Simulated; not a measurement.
# BH6NSi2: single points with varied inputs, part 2 of 2

Gaussian basis; the settings change from run to run. Earlier steps stand in the parts before.

## Step 7: r2SCAN50/def2-SVPD

Set apart from the defaults: D3(BJ) with three-body dispersion.

Input file in.yaml:

```yaml
crystal:
  periodic: [false, false, false]
  atoms:
    - {symbol: B, position_ang: [-1.013553, 0.836217, -0.341435]}
    - {symbol: N, position_ang: [0.345652, 1.045651, -0.627996]}
    - {symbol: Si, position_ang: [1.254989, -0.329902, 0.025100]}
    - {symbol: Si, position_ang: [-0.906866, -0.951592, 0.643431]}
    - {symbol: H, position_ang: [-1.878656, 1.599289, -0.659370]}
    - {symbol: H, position_ang: [0.695989, 1.854866, -1.123269]}
    - {symbol: H, position_ang: [2.261570, 0.107182, 1.034139]}
    - {symbol: H, position_ang: [1.999537, -1.052868, -1.045108]}
    - {symbol: H, position_ang: [-1.469773, -2.167841, -0.003122]}
    - {symbol: H, position_ang: [-1.205789, -0.992105, 2.100530]}
basis:
  gaussian: {orbitals: def2-SVPD}
hamiltonian: {xc: {name: r2SCAN50}, dispersion: d3bjatm}
```

Started as:

```console
> dft run in.yaml --threads 2 --pin off --events-out ev --progress --plain --max-ram 4352MiB
```

Standard output, cut to the lines that bear on the results:

```text
Functional definition: r2SCAN50
  name "r2SCAN50"
  cite "Bursch, Neugebauer, Ehlert & Grimme, J. Chem. Phys. 156, 134105 (2022) doi:10.1063/5.0086040"
  cite "Furness, Kaplan, Ning, Perdew & Sun, J. Phys. Chem. Lett. 11, 8208 (2020) doi:10.1021/acs.jpclett.0c02405"
  cite "Furness, Kaplan, Ning, Perdew & Sun, J. Phys. Chem. Lett. 11, 9248 (2020) doi:10.1021/acs.jpclett.0c03077"
  parent r2scan
[...]
1313 factors; their error is unknown
[...]
mean field -18010.01400062 eV, -661.8558068970 hartree, gradient 7.4e-5 eV, S^2 0.000000; 0 other end points of the search recorded, 0 dependent functions left out
reference -18010.01400927 eV, -661.8558072146 hartree; 23, 23 occupied and 113, 113 virtual orbitals, 1313 factors
Total energy: -18010.10088195 eV, -661.8589997268 hartree
```

It took 4.7 s on 2 threads of Arm Neoverse V1, shared host; peak memory 0.26 GiB.

## Step 8: PBE0/def2-TZVPD

in.yaml: that of step 7 with these lines changed.

```diff
@@ -14,3 +14,4 @@
 basis:
-  gaussian: {orbitals: def2-SVPD}
-hamiltonian: {xc: {name: r2SCAN50}, dispersion: d3bjatm}
+  gaussian: {orbitals: def2-TZVPD}
+hamiltonian: {xc: {name: PBE0}}
+output: {forces: true}
```

Launched as before.

Standard output, cut to the lines that bear on the results:

```text
Functional definition: PBE0
  name "PBE0"
  cite "Adamo & Barone, J. Chem. Phys. 110, 6158 (1999) doi:10.1063/1.478522"
  cite "Perdew, Burke & Ernzerhof, Phys. Rev. Lett. 77, 3865 (1996) doi:10.1103/PhysRevLett.77.3865"
  parent pbe
[...]
1242 factors; their error is unknown
[...]
mean field -18011.89761621 eV, -661.9250284932 hartree, gradient 3.4e-5 eV, S^2 0.000000; 0 other end points of the search recorded, 0 dependent functions left out
[...]
reference -18011.89765668 eV, -661.9250299801 hartree; 23, 23 occupied and 191, 191 virtual orbitals, 1242 factors
Total energy: -18011.89765668 eV, -661.9250299801 hartree
Atom 0 at    -1.013553     0.836217    -0.341435 Å, force    -0.010299     0.004246    -0.001055 eV/Å
Atom 1 at     0.345652     1.045651    -0.627996 Å, force     0.006533     0.000124    -0.000984 eV/Å
Atom 2 at     1.254989    -0.329902     0.025100 Å, force     0.009233     0.001094    -0.001767 eV/Å
Atom 3 at    -0.906866    -0.951592     0.643431 Å, force    -0.004613    -0.007924     0.004904 eV/Å
Atom 4 at    -1.878656     1.599289    -0.659370 Å, force    -0.003281     0.004483    -0.002017 eV/Å
Atom 5 at     0.695989     1.854866    -1.123269 Å, force     0.002111     0.008493    -0.005134 eV/Å
Atom 6 at     2.261570     0.107182     1.034139 Å, force     0.004462     0.000478     0.003217 eV/Å
Atom 7 at     1.999537    -1.052868    -1.045108 Å, force     0.004112    -0.002997    -0.002843 eV/Å
Atom 8 at    -1.469773    -2.167841    -0.003122 Å, force    -0.004560    -0.005353    -0.000027 eV/Å
Atom 9 at    -1.205789    -0.992105     2.100530 Å, force    -0.003698    -0.002645     0.005706 eV/Å
Dipole moment:     0.163073     0.155782    -0.107348 e Å
```

It took 7 s on 2 threads of Arm Neoverse V1, shared host; peak memory 0.54 GiB.

Largest force 0.011 eV/Å, dipole 1.20 D.

## Step 9: B3LYP5/cc-pVTZ

This run has charge +1, multiplicity 2, a point charge of 0.50 e beside it, the search for lower states set to full.

in.yaml: that of step 8 with these lines changed.

```diff
@@ -14,4 +14,7 @@
 basis:
-  gaussian: {orbitals: def2-TZVPD}
-hamiltonian: {xc: {name: PBE0}}
+  gaussian: {orbitals: cc-pVTZ, point_charges: [{charge: 0.50, position_ang: [5.699, 0.538, 0.361]}]}
+total_charge: 1
+magnetization: {spin_polarized: true, initial_magnetization: 1}
+hamiltonian: {xc: {name: B3LYP5}}
+scf: {lower_state_search: full}
 output: {forces: true}
```

Same command.

Standard output, cut to the lines that bear on the results:

```text
Functional definition: B3LYP5
  name "B3LYP5"
  cite "Stephens, Devlin, Chabalowski & Frisch, J. Phys. Chem. 98, 11623 (1994) doi:10.1021/j100096a001"
  cite "Becke, Phys. Rev. A 38, 3098 (1988) doi:10.1103/PhysRevA.38.3098"
  cite "Lee, Yang & Parr, Phys. Rev. B 37, 785 (1988) doi:10.1103/PhysRevB.37.785"
  cite "Vosko, Wilk & Nusair, Can. J. Phys. 58, 1200 (1980) doi:10.1139/p80-159"
[...]
1315 factors; their error is unknown
[...]
mean field -18007.76311437 eV, -661.7730883530 hartree, gradient 6.5e-5 eV, S^2 0.755362; 4 other end points of the search recorded, 0 dependent functions left out
[...]
reference -18007.76340853 eV, -661.7730991629 hartree; 23, 22 occupied and 189, 190 virtual orbitals, 1315 factors
Total energy: -18007.76340853 eV, -661.7730991629 hartree
Atom 0 at    -1.013553     0.836217    -0.341435 Å, force     2.517839     1.596355    -1.213591 eV/Å
Atom 1 at     0.345652     1.045651    -0.627996 Å, force    -0.757791     0.050137     0.102803 eV/Å
Atom 2 at     1.254989    -0.329902     0.025100 Å, force     1.163196     1.280430    -0.944516 eV/Å
Atom 3 at    -0.906866    -0.951592     0.643431 Å, force    -1.735195    -2.508526     1.604140 eV/Å
Atom 4 at    -1.878656     1.599289    -0.659370 Å, force    -0.577027    -0.561245     0.392756 eV/Å
Atom 5 at     0.695989     1.854866    -1.123269 Å, force    -0.017395     0.138220    -0.098103 eV/Å
Atom 6 at     2.261570     0.107182     1.034139 Å, force    -0.419145    -0.159763     0.281221 eV/Å
Atom 7 at     1.999537    -1.052868    -1.045108 Å, force    -0.447716    -0.288673     0.097540 eV/Å
Atom 8 at    -1.469773    -2.167841    -0.003122 Å, force     0.040696     0.247680    -0.063385 eV/Å
Atom 9 at    -1.205789    -0.992105     2.100530 Å, force     0.023281     0.180529    -0.180969 eV/Å
Dipole moment:    -0.246053     0.051841    -0.041839 e Å
```

Wall time 32 s (2 threads of Arm Neoverse V1, shared host); peak memory 0.96 GiB.

Largest force 3.446 eV/Å, ⟨S²⟩ 0.755.

## Step 10: wB97X/def2-SVPD

Set apart from the defaults: multiplicity 3, restricted open-shell orbitals, atoms shaken by 0.08 Å.

Input file in.yaml:

```yaml
crystal:
  periodic: [false, false, false]
  atoms:
    - {symbol: B, position_ang: [-0.993283, 0.688219, -0.307264]}
    - {symbol: N, position_ang: [0.355304, 1.079760, -0.543303]}
    - {symbol: Si, position_ang: [1.401548, -0.328412, 0.057431]}
    - {symbol: Si, position_ang: [-0.763167, -1.038440, 0.612574]}
    - {symbol: H, position_ang: [-1.834263, 1.510796, -0.710698]}
    - {symbol: H, position_ang: [0.662824, 1.794517, -1.071853]}
    - {symbol: H, position_ang: [2.264746, 0.029975, 0.993020]}
    - {symbol: H, position_ang: [1.825107, -1.059573, -1.143133]}
    - {symbol: H, position_ang: [-1.423141, -2.122342, -0.041391]}
    - {symbol: H, position_ang: [-1.191790, -0.965261, 2.160917]}
basis:
  gaussian: {orbitals: def2-SVPD}
magnetization: {spin_polarized: false, initial_magnetization: 2}
hamiltonian: {xc: {name: wB97X}}
output: {forces: true}
```

The command is unchanged.

Standard output, cut to the lines that bear on the results:

```text
Functional definition: wB97X
  name "wB97X"
  cite "Chai & Head-Gordon, J. Chem. Phys. 128, 084106 (2008) doi:10.1063/1.2834918"
  cite "Becke, J. Chem. Phys. 107, 8554 (1997) doi:10.1063/1.475007"
[...]
  # The coefficients of nought are those of the uniform gas.
[...]
      + exact_x_lr(omega)
[...]
      + integral(e_c_pw_opposite_spin*poly(b97_u_opposite, 1, cos1, cos2, cos3, cos4))
1192 factors; their error is unknown
546 factors; integrals over basis functions are off by at most 4.1e-6 eV
[...]
mean field -18007.10294195 eV, -661.7488274638 hartree, gradient 3.8e-5 eV, S^2 2.000000; 2 other end points of the search recorded, 0 dependent functions left out
[...]
reference -18007.10290569 eV, -661.7488261314 hartree; 24, 22 occupied and 112, 114 virtual orbitals, 1192 factors
Total energy: -18007.10290569 eV, -661.7488261314 hartree
Atom 0 at    -0.993283     0.688219    -0.307264 Å, force     0.197401     2.382891    -1.586752 eV/Å
Atom 1 at     0.355304     1.079760    -0.543303 Å, force     1.787115    -3.777193     2.884732 eV/Å
Atom 2 at     1.401548    -0.328412     0.057431 Å, force    -5.128084     1.088246    -3.888622 eV/Å
Atom 3 at    -0.763167    -1.038440     0.612574 Å, force    -0.524410    -0.257792     2.785006 eV/Å
Atom 4 at    -1.834263     1.510796    -0.710698 Å, force    -0.664524    -1.182477     0.765794 eV/Å
Atom 5 at     0.662824     1.794517    -1.071853 Å, force     1.160555     3.067667    -2.422153 eV/Å
Atom 6 at     2.264746     0.029975     0.993020 Å, force     2.975423     0.865662     3.008411 eV/Å
Atom 7 at     1.825107    -1.059573    -1.143133 Å, force     0.527489    -0.381629    -0.049835 eV/Å
Atom 8 at    -1.423141    -2.122342    -0.041391 Å, force    -0.621407    -1.342944    -0.279419 eV/Å
Atom 9 at    -1.191790    -0.965261     2.160917 Å, force     0.290442    -0.462432    -1.217161 eV/Å
Dipole moment:     0.553691    -0.235650     0.040652 e Å
```

Run time: 25 s. Hardware: 2 threads of Arm Neoverse V1, shared host; peak memory 0.61 GiB.

Largest force 6.527 eV/Å, dipole 2.90 D.

## Step 11: The runs in one table

| level | charge | multiplicity | geometry | functions | energy (eV) | time |
| --- | --- | --- | --- | --- | --- | --- |
| SVWN5/aug-cc-pVTZ | 0 | 1 | relaxed | 330 | -17937.736 | 6 s |
| r2SCAN50/def2-TZVP | 0 | 1 | relaxed | 172 | -18017.755 | 3.5 s |
| RPA/def2-SVP | -1 | 2 | relaxed | 94 | -17984.341 | 12 s |
| CAM-B3LYP/cc-pVDZ | 0 | 1 | relaxed | 94 | -18018.660 | 2.7 s |
| HSE06/ANO-RCC-VTZP | 0 | 1 | shaken | 212 | -18045.068 | 6.8 min |
| r2SCAN50/def2-SVPD | 0 | 1 | relaxed | 136 | -18010.101 | 4.7 s |
| PBE0/def2-TZVPD | 0 | 1 | relaxed | 214 | -18011.898 | 7 s |
| B3LYP5/cc-pVTZ | 1 | 2 | relaxed, point charge | 212 | -18007.763 | 32 s |
| wB97X/def2-SVPD | 0 | 3 | shaken | 136 | -18007.103 | 25 s |

## Step 12: Outcome

The summary covers parts 1 to 2.

```
                                         quantity                        value
                                             runs                            9
                                         quickest     CAM-B3LYP/cc-pVDZ, 2.7 s
                                          slowest  HSE06/ANO-RCC-VTZP, 6.8 min
spread of total energies, same state and geometry                      80.9 eV
                  dipole, same state and geometry               1.20 to 1.26 D
```

In words: Run time spans a factor of 153, from CAM-B3LYP/cc-pVDZ to HSE06/ANO-RCC-VTZP. The jobs differ in tasks and options as well as level. The totals spread over 81 eV; they can't be compared across methods or bases. At the PBE0-D4/def2-TZVP geometry and in the same state, runs without warnings or point charges leave forces up to 0.62 eV/Å (CAM-B3LYP/cc-pVDZ), against 6.2 eV/Å where the atoms were moved. At that geometry and state the dipole changes by 5 % between the lowest and highest value.
